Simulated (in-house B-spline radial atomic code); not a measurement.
**Cm⁸⁶⁺: excited configurations**

How much energy does it take to promote electrons of Cm⁸⁶⁺ to other shells? Each configuration is solved by itself and compared with the reference.

Method: Dirac-Hartree-Fock, average of configuration, Fermi nucleus, basis-set limit. Code: in-house B-spline radial atomic code version 1.

**1. The atom as given**

```
element       : curium (Z = 96)
charge        : +86
electrons     : 10
configuration : [He] 2s2 2p6
Hamiltonian   : Dirac-Coulomb
nucleus       : Fermi, rms radius 5.815 fm
```

The outer shells:

[He] 2s2 2p6
```
[He] core
2s [↑↓]
2p [↑↓][↑↓][↑↓]
```

Input settings:

```ini
Z = 96
electrons = 10.0
configuration = [He] 2s2 2p6
hamiltonian = dirac
method = hf
spin_polarised = False
nucleus = fermi
rms_radius = 5.815319278795736
mass_number = 247
atomic_mass = 247.070352678
speed_of_light = 137.035999084
```

The reference is known from an earlier run: -20089.880928 hartree in all. Up to eight levels, counted from the top:

```tsv
orbital	occupation	energy (eV)	<r> (bohr)
1s1/2	2	-138515.7	0.01279
2s1/2	2	-33435.1	0.05216
2p1/2	2	-32701.1	0.04196
2p3/2	4	-27802.0	0.05227
```

**2. Configuration [He] 2s2 2p5 6d1**

Settings: those of step 1 with these lines changed.

```diff
@@ -2,3 +2,3 @@
 electrons = 10.0
-configuration = [He] 2s2 2p6
+configuration = [He] 2s2 2p5 6d1
 hamiltonian = dirac
```

Results of the run (chosen fields of its result record, rounded):

```text
status: converged
iterations: 7
energy [hartree]: {"total": -19116.0389954, "kinetic": 25665.7841776, "nuclear": -45594.6712779, "coulomb": 980.411766505, "exact_exchange": -167.563661609}
breit [hartree]: {"gaunt": 31.24232, "retardation": -2.458098, "frequency_dependence": -0.8117879}
qed [hartree]: {"self_energy": 38.08528, "uehling": -10.36761, "wichmann_kroll": 0.5777323}
recoil [hartree]: 0.0314628
total_with_corrections [hartree]: -19059.7397026
orbitals [hartree, bohr; first row names the columns]:
  - ["name", "occ", "eps", "<r>"]
  - ["1s1/2", 2.0, -5112.672, 0.012786]
  - ["2s1/2", 2.0, -1242.3487, 0.051981]
  - ["2p1/2", 1.6667, -1218.1199, 0.041764]
  - ["2p3/2", 3.3333, -1036.5656, 0.051998]
  - ["6d3/2", 0.4, -108.56634, 0.56484]
  - ["6d5/2", 0.6, -107.17407, 0.57285]
sum_r [bohr^k]: {"-1": 475.1411, "1": 0.942118, "2": 0.3886141}
energy_minus_base [hartree]: 973.841932
energy_minus_base_with_corrections [hartree]: 970.945039
```

Run time: 0.37 s. Hardware: 1 thread, shared host.

energy_minus_base is the energy less that of the reference run.

**3. Configuration [He] 2s1 2p6 4p1**

Settings: those of step 2 with these lines changed.

```diff
@@ -2,3 +2,3 @@
 electrons = 10.0
-configuration = [He] 2s2 2p5 6d1
+configuration = [He] 2s1 2p6 4p1
 hamiltonian = dirac
```

Results of the run:

```text
status: converged
iterations: 7
energy [hartree]: {"total": -19118.0382871, "kinetic": 25332.8031667, "nuclear": -45301.0629035, "coulomb": 1014.24046133, "exact_exchange": -164.01901168}
breit [hartree]: {"gaunt": 32.17099, "retardation": -2.685163, "frequency_dependence": -1.027102}
qed [hartree]: {"self_energy": 35.80709, "uehling": -9.687051, "wichmann_kroll": 0.5426929}
recoil [hartree]: 0.02918452
total_with_corrections [hartree]: -19062.8876524
orbitals [hartree, bohr; first row names the columns]:
  - ["name", "occ", "eps", "<r>"]
  - ["1s1/2", 2.0, -5107.779, 0.012793]
  - ["2s1/2", 1.0, -1240.6933, 0.051983]
  - ["2p1/2", 2.0, -1213.6207, 0.041782]
  - ["2p3/2", 4.0, -1031.8929, 0.052055]
  - ["4p1/2", 0.33333, -270.57432, 0.22819]
  - ["4p3/2", 0.66667, -249.84168, 0.24842]
sum_r [bohr^k]: {"-1": 472.0683, "1": 0.6110317, "2": 0.08807359}
energy_minus_base [hartree]: 971.842641
energy_minus_base_with_corrections [hartree]: 967.797089
```

It took 0.23 s on 1 thread, shared host.

**4. Configuration [He] 2s1 2p6 4f1**

Settings: those of step 3 with these lines changed.

```diff
@@ -2,3 +2,3 @@
 electrons = 10.0
-configuration = [He] 2s1 2p6 4p1
+configuration = [He] 2s1 2p6 4f1
 hamiltonian = dirac
```

Results of the run:

```text
status: converged
iterations: 7
energy [hartree]: {"total": -19100.3699619, "kinetic": 25282.652194, "nuclear": -45233.8085065, "coulomb": 1014.2169742, "exact_exchange": -163.43062358}
breit [hartree]: {"gaunt": 31.86958, "retardation": -2.632131, "frequency_dependence": -1.01081}
qed [hartree]: {"self_energy": 35.75718, "uehling": -9.681719, "wichmann_kroll": 0.5423042}
recoil [hartree]: 0.02938787
total_with_corrections [hartree]: -19045.4961702
orbitals [hartree, bohr; first row names the columns]:
  - ["name", "occ", "eps", "<r>"]
  - ["1s1/2", 2.0, -5108.245, 0.012792]
  - ["2s1/2", 1.0, -1240.46, 0.051969]
  - ["2p1/2", 2.0, -1213.5028, 0.04177]
  - ["2p3/2", 4.0, -1031.6361, 0.05204]
  - ["4f5/2", 0.42857, -240.26042, 0.20141]
  - ["4f7/2", 0.57143, -238.20076, 0.20427]
sum_r [bohr^k]: {"-1": 471.3677, "1": 0.5723014, "2": 0.06722974}
energy_minus_base [hartree]: 989.510966
energy_minus_base_with_corrections [hartree]: 985.188571
```

Run time: 0.35 s. Hardware: 1 thread, shared host.

**5. Run with [He] 2s1 2p6 3d1**

Settings: those of step 4 with these lines changed.

```diff
@@ -2,3 +2,3 @@
 electrons = 10.0
-configuration = [He] 2s1 2p6 4f1
+configuration = [He] 2s1 2p6 3d1
 hamiltonian = dirac
```

Results of the run:

```text
status: converged
iterations: 7
energy [hartree]: {"total": -19295.0456144, "kinetic": 25490.0702995, "nuclear": -45673.4311938, "coulomb": 1053.40578494, "exact_exchange": -165.090504993}
breit [hartree]: {"gaunt": 32.22891, "retardation": -2.717053, "frequency_dependence": -1.016416}
qed [hartree]: {"self_energy": 35.76647, "uehling": -9.680516, "wichmann_kroll": 0.542237}
recoil [hartree]: 0.02903817
total_with_corrections [hartree]: -19239.8929476
orbitals [hartree, bohr; first row names the columns]:
  - ["name", "occ", "eps", "<r>"]
  - ["1s1/2", 2.0, -5103.6479, 0.012792]
  - ["2s1/2", 1.0, -1236.4338, 0.052003]
  - ["2p1/2", 2.0, -1209.3021, 0.0418]
  - ["2p3/2", 4.0, -1027.658, 0.052092]
  - ["3d3/2", 0.4, -440.26076, 0.11217]
  - ["3d5/2", 0.6, -429.43421, 0.11663]
sum_r [bohr^k]: {"-1": 475.9471, "1": 0.4844053, "2": 0.03654143}
energy_minus_base [hartree]: 794.835313
energy_minus_base_with_corrections [hartree]: 790.791794
```

Wall time 0.36 s (1 thread, shared host).

Radial density 4πr²n(r) and radial functions P(r) = rR(r):

```tsv
r (bohr)	4πr²n	2s1/2	3d5/2
0.000890	22.04	1.2289	0.0001
0.00123	33.00	1.4892	0.0002
0.00170	48.10	1.7738	0.0004
0.00234	67.43	2.0584	0.0010
0.00323	90.52	2.3097	0.0025
0.00446	114.2	2.4578	0.0061
0.00616	132.8	2.4009	0.0149
0.00851	139.3	2.0069	0.0355
0.0117	131.7	1.1627	0.0815
0.0162	117.8	-0.2188	0.1835
0.0224	115.3	-1.9599	0.3908
0.0309	128.7	-3.5829	0.7720
0.0427	131.7	-4.4096	1.3914
0.0589	96.98	-3.9436	2.1949
0.0814	45.70	-2.4679	2.9019
0.112	16.05	-0.9993	2.9982
0.155	5.169	-0.2188	2.1996
0.214	0.9688	-0.0216	1.0070
0.296	0.05182	-0.0007	0.2374
0.408	0.0004746	0.0000	0.0231
```

On the record's full grid the radial density has clear maxima near r = 0.0085, 0.036 bohr.

X-ray form factor of the spherical density:

```tsv
sinθ/λ (1/Å)	f (electrons)
0	10.000
0.1	9.997
0.2	9.989
0.3	9.976
0.4	9.957
0.6	9.904
0.8	9.831
1	9.739
1.4	9.502
1.8	9.205
2.5	8.583
4	7.073
6	5.209
```

**6. [He] 2s1 2p6 4d1**

Settings: those of step 5 with these lines changed.

```diff
@@ -2,3 +2,3 @@
 electrons = 10.0
-configuration = [He] 2s1 2p6 3d1
+configuration = [He] 2s1 2p6 4d1
 hamiltonian = dirac
```

Results of the run:

```text
status: converged
iterations: 7
energy [hartree]: {"total": -19105.0325172, "kinetic": 25293.3461244, "nuclear": -45249.0036961, "coulomb": 1014.60077751, "exact_exchange": -163.975722968}
breit [hartree]: {"gaunt": 31.99629, "retardation": -2.663556, "frequency_dependence": -1.012659}
qed [hartree]: {"self_energy": 35.76296, "uehling": -9.681287, "wichmann_kroll": 0.5422806}
recoil [hartree]: 0.02917854
total_with_corrections [hartree]: -19050.059319
orbitals [hartree, bohr; first row names the columns]:
  - ["name", "occ", "eps", "<r>"]
  - ["1s1/2", 2.0, -5108.0829, 0.012792]
  - ["2s1/2", 1.0, -1240.5454, 0.051979]
  - ["2p1/2", 2.0, -1213.5157, 0.04178]
  - ["2p3/2", 4.0, -1031.7296, 0.052054]
  - ["4d3/2", 0.4, -246.54581, 0.22858]
  - ["4d5/2", 0.6, -241.8805, 0.23411]
sum_r [bohr^k]: {"-1": 471.526, "1": 0.6012367, "2": 0.08310601}
energy_minus_base [hartree]: 984.84841
energy_minus_base_with_corrections [hartree]: 980.625422
```

Wall time 0.33 s (1 thread, shared host).

**7. The excitation energies**

| net move | configuration | energy above the reference (eV) | with Breit, QED, recoil (eV) | largest <r> (bohr) |
| --- | --- | --- | --- | --- |
| 2s → 3d | [He] 2s1 2p6 3d1 | 21628.6 | 21518.5 | 0.117 |
| 2s → 4p | [He] 2s1 2p6 4p1 | 26445.2 | 26335.1 | 0.248 |
| 2p → 6d | [He] 2s2 2p5 6d1 | 26499.6 | 26420.8 | 0.573 |
| 2s → 4d | [He] 2s1 2p6 4d1 | 26799.1 | 26684.2 | 0.234 |
| 2s → 4f | [He] 2s1 2p6 4f1 | 26926.0 | 26808.3 | 0.204 |

Quantum defects of the promoted electron, δ = n − ζ/√(−2ε) with ζ = 87 and ε its orbital energy in hartree:

| promotion | δ |
| --- | --- |
| 2s → 3d | 0.046 |
| 2s → 4p | 0.161 |
| 2p → 6d | 0.073 |
| 2s → 4d | 0.060 |
| 2s → 4f | 0.021 |

At the bottom stands 2s → 3d (21628.6 eV), at the top 2s → 4f (26926.0 eV). Of those tabulated, the defect is largest for 4p (0.16) and least for 4f (0.02); at this charge much of the defect is relativistic. These are averages over configurations, without correlation, not spectroscopic levels.
